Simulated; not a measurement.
## TePdSe under changes of volume

One of the cells (22.392 Å³/atom); the others are scaled copies at fixed shape and fractional positions:

```xyz
3
Lattice="3.9274 0.0000 0.0000 -1.9637 3.4013 0.0000 0.0000 0.0000 5.0289" Properties=species:S:1:pos:R:3 pbc="T T T"
Te    0.0000    0.0000    3.6739
Pd    0.0000    2.2675    0.0448
Se    1.9637    1.1338    1.3102
```

The cell comes from a database or a generator and needn't be the stable form of this composition.

- Program: an electronic-structure code
- Functional: LDA
- Potentials or basis: built-in PAW
- Cutoff: 420 eV (not typed: the program's choice for these potentials)
- k mesh: 8 × 8 × 5
- Occupations: fermi-dirac, width 0.05 eV
- Spin: no spin polarisation

| volume (Å³/atom) | energy over the lowest point (meV/atom) | pressure (GPa) | largest force (eV/Å) |
| --- | --- | --- | --- |
| 21.049 | 0.00 | 1.0 | 0.368 |
| 21.497 | 0.51 | -1.3 | 0.168 |
| 21.945 | 7.19 | -3.4 | 0.121 |
| 22.392 | 19.30 | -5.2 | 0.245 |
| 22.840 | 36.21 | -6.8 | 0.358 |
| 23.288 | 57.34 | -8.3 | 0.464 |
| 23.736 | ? | ? | ? |

Task: What does the run at 23.736 Å³/atom give?

Result: Energy over the lowest point 82.19 meV/atom; pressure -9.5 GPa; largest force 0.588 eV/Å.

Worked out: A Birch-Murnaghan fit of order 3 (a polynomial in V^(-2/3)) to the other rows has its minimum at 21.24 Å³/atom with B0 = V·E''(V) = 113 GPa and B' = 5.0 at fixed shape and positions, which overstates the stiffness. It gives 82.17 meV/atom at 23.736 Å³/atom, against the run's 82.19, and -dE/dV = -9.5 GPa, against -9.5.

Energies are extrapolated to zero smearing.

Caveats: the PAW data sets come from PBE, with cores solved anew for the run's functional, which leaves a small shift of forces and pressure.

Timing: 7 timed runs behind this (LDA single point; inputs of 3 atoms) took 2.9 to 4.5 s of wall time each (median 3.5 s), on 2 threads of Arm Neoverse V2. Launch command: `dft run input.yaml --threads 2 --pin off --max-ram 5632MiB --backend cpu --events-out ev --progress --plain --runs-dir out`. The hosts were shared, so the times are rough. The program was a development build.
